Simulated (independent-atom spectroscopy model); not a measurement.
**KLaGeSe4: what X-rays and electrons would show**

Ahead of a measurement on KLaGeSe4, estimate its electron mean free paths, its fluorescence spectrum, its thin-foil X-ray spectrum and its X-ray refractive index.

Method: independent atoms, textbook formulas over atomic cross sections; no chemical shifts or fine structure; level and line energies, yields and scattering factors come from tables; computed with independent-atom spectroscopy model, version 2.

### 1 Composition and density

| Property | Result |
| --- | --- |
| formula | KLaGeSe4 |
| density | 4.301 g/cm³ (from a DFT-relaxed cell) |
| molar mass | 566.52 g/mol |
| atoms per volume | 32.0 per nm³ |

| element | atoms (%) | mass (%) |
| --- | --- | --- |
| K | 14.3 | 6.9 |
| La | 14.3 | 24.5 |
| Ge | 14.3 | 12.8 |
| Se | 57.1 | 55.8 |

### 2 Inelastic and elastic paths

Model: electron mean free paths: inelastic by TPP-2M with the stated gap parameter, elastic and transport from Dirac partial-wave cross sections of free atoms, attenuation length as the inelastic path times 1 - 0.738 albedo.

Given to the script:

```json
{
  "elements": ["K", "La", "Ge", "Se"],
  "counts": [1, 1, 1, 4],
  "density": 4.301,
  "electron_energy": [254.0, 582.0, 700.0, 1000.0, 1200.0, 3000.0, 5000.0, 8000.0],
  "valence_electrons": 38,
  "tpp_gap_parameter": 0.0
}
```

Units: density in g/cm³, electron_energy in eV, tpp_gap_parameter in eV.

Values from the result record (blanks as "-"):

```text
status: converged
inelastic [nm]: [0.86417, 1.521, 1.7423, 2.2816, 2.6272, 5.4711, 8.3497, 12.401]
elastic [nm]: [0.71395, 1.0648, 1.1717, 1.4225, 1.5767, 2.6975, 3.7242, 5.1132]
transport [nm]: [2.1844, 4.3604, 5.2885, 8.0108, 10.092, 34.767, 73.652, 151.92]
albedo: [0.28347, 0.25861, 0.24781, 0.22168, 0.20655, 0.13597, 0.10182, 0.075469]
attenuation_length [nm]: [0.68338, 1.2307, 1.4236, 1.9083, 2.2267, 4.9221, 7.7223, 11.711]
plasmon_energy [eV]: 15.47
```

| energy (eV) | inelastic (nm) | elastic (nm) | transport (nm) | 3 × attenuation length (nm) |
| --- | --- | --- | --- | --- |
| 254.0 | 0.864 | 0.714 | 2.18 | 2.05 |
| 582.0 | 1.52 | 1.06 | 4.36 | 3.69 |
| 700.0 | 1.74 | 1.17 | 5.29 | 4.27 |
| 1000 | 2.28 | 1.42 | 8.01 | 5.73 |
| 1200 | 2.63 | 1.58 | 10.1 | 6.68 |
| 3000 | 5.47 | 2.70 | 34.8 | 14.8 |
| 5000 | 8.35 | 3.72 | 73.7 | 23.2 |
| 8000 | 12.4 | 5.11 | 152 | 35.1 |

### 3 XRF spectrum

Model: primary fluorescence of a thick sample under monochromatic X-rays (Sherman equation, cascade cross sections of xraylib); no secondary enhancement or detector response; lines over 1 keV and 0.3 percent, close pairs merged; depth is the 1/e depth of the way in and out.

Given to the script:

```json
{
  "elements": ["K", "La", "Ge", "Se"],
  "counts": [1, 1, 1, 4],
  "density": 4.301,
  "photon_energy": 20.216,
  "incidence_angle": 30,
  "take_off_angle": 60
}
```

Units: density in g/cm³, photon_energy in keV, incidence_angle in degrees, take_off_angle in degrees.

Values from the result record (blanks as "-"):

```text
status: converged
line_element: ["La", "La", "Ge", "Ge", "Se", "Se", "Se"]
line_name: ["La1+2", "Lb1", "Ka1+2", "Kb1+3", "Ka1+2", "Kb1+3", "Kb2"]
line_energy [keV]: [4.6493, 5.0421, 9.8758, 10.98, 11.208, 12.494, 12.652]
line_intensity [% of strongest]: [0.77965, 0.55046, 18.148, 3.0156, 100.0, 17.367, 0.96848]
line_depth [um]: [4.7686, 5.684, 13.044, 15.134, 13.347, 15.453, 15.697]
```

Spectrum (XRF), without widths or background.

```
La Lα1+2 4.649     0.780 
  La Lβ1 5.042     0.550 
Ge Kα1+2 9.876      18.1 ######
Ge Kβ1+3 10.98      3.02 #
Se Kα1+2 11.21       100 ################################
Se Kβ1+3 12.49      17.4 ######
  Se Kβ2 12.65     0.968
```
(% of the strongest)

### 4 EDX spectrum in the electron microscope

Model: thin-foil X-ray emission: photons = atoms x relativistic binary-encounter-Bethe cross section (averaged denominator) with Coster-Kronig feeding x tabulated yield and branching; no absorption or detector response; main K, L (from Ca) and M (from Gd) lines over 0.5 percent, close pairs merged.

Given to the script:

```json
{
  "elements": ["K", "La", "Ge", "Se"],
  "counts": [1, 1, 1, 4],
  "density": 4.301,
  "beam_energy": 200.0,
  "range_end": 40
}
```

Units: density in g/cm³, beam_energy in keV, range_end in keV.

Values from the result record (blanks as "-"):

```text
status: converged
line_element: ["Ge", "Ge", "Se", "Ge", "Se", "Ge", "Se", "Se", "Se", "K", "K", "La", "La", "La", "La", "La", "La", "La", "La", "Ge", "Ge", "Se", "Se", "Se", "La", "La", "La"]
line_name: ["Ll", "La1+2", "Ll", "Lb1", "Ln", "Lb3+4", "La1+2", "Lb1", "Lb3+4", "Ka1+2", "Kb1+3", "Ll", "La1+2", "Lb1", "Lb4", "Lb3", "Lb2+15", "Lg1", "Lg2+3", "Ka1+2", "Kb1+3", "Ka1+2", "Kb1+3", "Kb2", "Ka2", "Ka1", "Kb1"]
line_energy [keV]: [1.0367, 1.188, 1.2043, 1.2191, 1.2447, 1.291, 1.3791, 1.4195, 1.4898, 3.3129, 3.5896, 4.1214, 4.6493, 5.0421, 5.0619, 5.1429, 5.3838, 5.7917, 6.0693, 9.8758, 10.98, 11.208, 12.494, 12.652, 33.034, 33.442, 37.801]
line_intensity [% of strongest]: [1.2172, 24.845, 4.4598, 10.506, 1.6944, 1.3641, 100.0, 42.775, 5.874, 24.517, 2.835, 0.89493, 23.026, 10.211, 1.5653, 2.401, 3.7627, 1.7051, 0.92735, 20.878, 2.9902, 75.646, 11.347, 0.62295, 1.5465, 2.8417, 0.55627]
```

Spectrum (EDX); heights are relative areas.

```
    Ge Lℓ 1.037      1.22 
 Ge Lα1+2 1.188      24.8 ########
    Se Lℓ 1.204      4.46 #
   Ge Lβ1 1.219      10.5 ###
    Se Lη 1.245      1.69 #
 Ge Lβ3+4 1.291      1.36 
 Se Lα1+2 1.379       100 ################################
   Se Lβ1 1.419      42.8 ##############
 Se Lβ3+4 1.490      5.87 ##
  K Kα1+2 3.313      24.5 ########
  K Kβ1+3 3.590      2.84 #
    La Lℓ 4.121     0.895 
 La Lα1+2 4.649      23.0 #######
   La Lβ1 5.042      10.2 ###
   La Lβ4 5.062      1.57 #
   La Lβ3 5.143      2.40 #
La Lβ2+15 5.384      3.76 #
   La Lγ1 5.792      1.71 #
 La Lγ2+3 6.069     0.927 
 Ge Kα1+2 9.876      20.9 #######
 Ge Kβ1+3 10.98      2.99 #
 Se Kα1+2 11.21      75.6 ########################
 Se Kβ1+3 12.49      11.3 ####
   Se Kβ2 12.65     0.623 
   La Kα2 33.03      1.55 
   La Kα1 33.44      2.84 #
   La Kβ1 37.80     0.556
```
(% of the strongest)

### 5 δ and β against photon energy

Model: refractive index n = 1 - delta + i beta from Henke atomic scattering factors, independent atoms (rough under about 100 eV); 1/e length of the intensity, critical angle sqrt(2 delta) where beta is under 0.3 delta.

Given to the script:

```json
{
  "elements": ["K", "La", "Ge", "Se"],
  "counts": [1, 1, 1, 4],
  "density": 4.301,
  "photon_energy": [69.7, 91.84, 214.0, 440.0, 929.7, 1520.0, 1740.0, 4510.8, 5414.7, 12398.4]
}
```

Units: density in g/cm³, photon_energy in eV.

Values from the result record (blanks as "-"):

```text
status: converged
delta: [0.019472, 0.0067039, 0.006507, 0.0025322, 0.00061031, 0.00023759, 0.00021348, 3.6695e-05, 2.466e-05, 4.7043e-06]
beta: [0.011557, 0.012836, 0.005855, 0.0012414, 0.00020612, 0.00013743, 9.5447e-05, 3.6788e-06, 1.8601e-06, 2.2013e-07]
attenuation_length [um]: [0.12249, 0.083694, 0.078744, 0.18063, 0.51486, 0.47233, 0.59408, 5.9456, 9.796, 36.151]
critical_angle [deg]: ["-", "-", "-", "-", "-", "-", "-", 0.49084, 0.40238, 0.17575]
electron_density [1/A^3]: 1.1157
```

As a table, with the wavelength and the ratio β/δ:

| energy (eV) | λ (nm) | δ | β | β/δ | 1/e length (μm) |
| --- | --- | --- | --- | --- | --- |
| 69.700 | 17.79 | 0.0195 | 0.0116 | 0.59 | 0.122 |
| 91.840 | 13.50 | 0.00670 | 0.0128 | 1.9 | 0.0837 |
| 214.00 | 5.794 | 0.00651 | 0.00585 | 0.90 | 0.0787 |
| 440.00 | 2.818 | 0.00253 | 0.00124 | 0.49 | 0.181 |
| 929.70 | 1.334 | 6.10e-04 | 2.06e-04 | 0.34 | 0.515 |
| 1520.0 | 0.8157 | 2.38e-04 | 1.37e-04 | 0.58 | 0.472 |
| 1740.0 | 0.7126 | 2.13e-04 | 9.54e-05 | 0.45 | 0.594 |
| 4510.8 | 0.2749 | 3.67e-05 | 3.68e-06 | 0.10 | 5.95 |
| 5414.7 | 0.2290 | 2.47e-05 | 1.86e-06 | 0.075 | 9.80 |
| 12398 | 0.1000 | 4.70e-06 | 2.20e-07 | 0.047 | 36.2 |

### 6 Outcome

| quantity | value |
| --- | --- |
| inelastic path at 1000 eV | 2.28 nm |
| attenuation length there | 1.91 nm |
| free-electron plasmon energy | 15.5 eV |
| strongest fluorescence line | Se Kα1+2, 11.21 keV |
| depth of that line | 13.3 μm |
| strongest thin-foil line | Se Lα1+2, 1.379 keV |
| δ, β at 12398 eV | 4.70e-06, 2.20e-07 |
| 1/e length at 12398 eV | 36.2 μm |
| critical angle there | 0.176° |

Three attenuation lengths at 1000 eV make 5.7 nm, the depth that gives 95 % of the signal at normal exit. Above that the inelastic path grows about as energy to the power 0.81. With the gap parameter at zero the paths are too short if the compound is an insulator. In the fluorescence the strongest is Se Kα1+2 at 11.21 keV; Se gives 84 % of the summed signal with 57 % of the atoms. K shows nothing within the model's range and threshold. In the thin-foil spectrum the strongest is Se Lα1+2 at 1.379 keV; Se gives 64 % of the summed signal with 57 % of the atoms. Ge Lα1+2 and Se Lℓ lie only 16 eV apart and may overlap, as may others. The 1/e length at 12398 eV is 300 times that at 69.70 eV. Bonding is absent from the model, so shifts and fine structure near edges are missing.
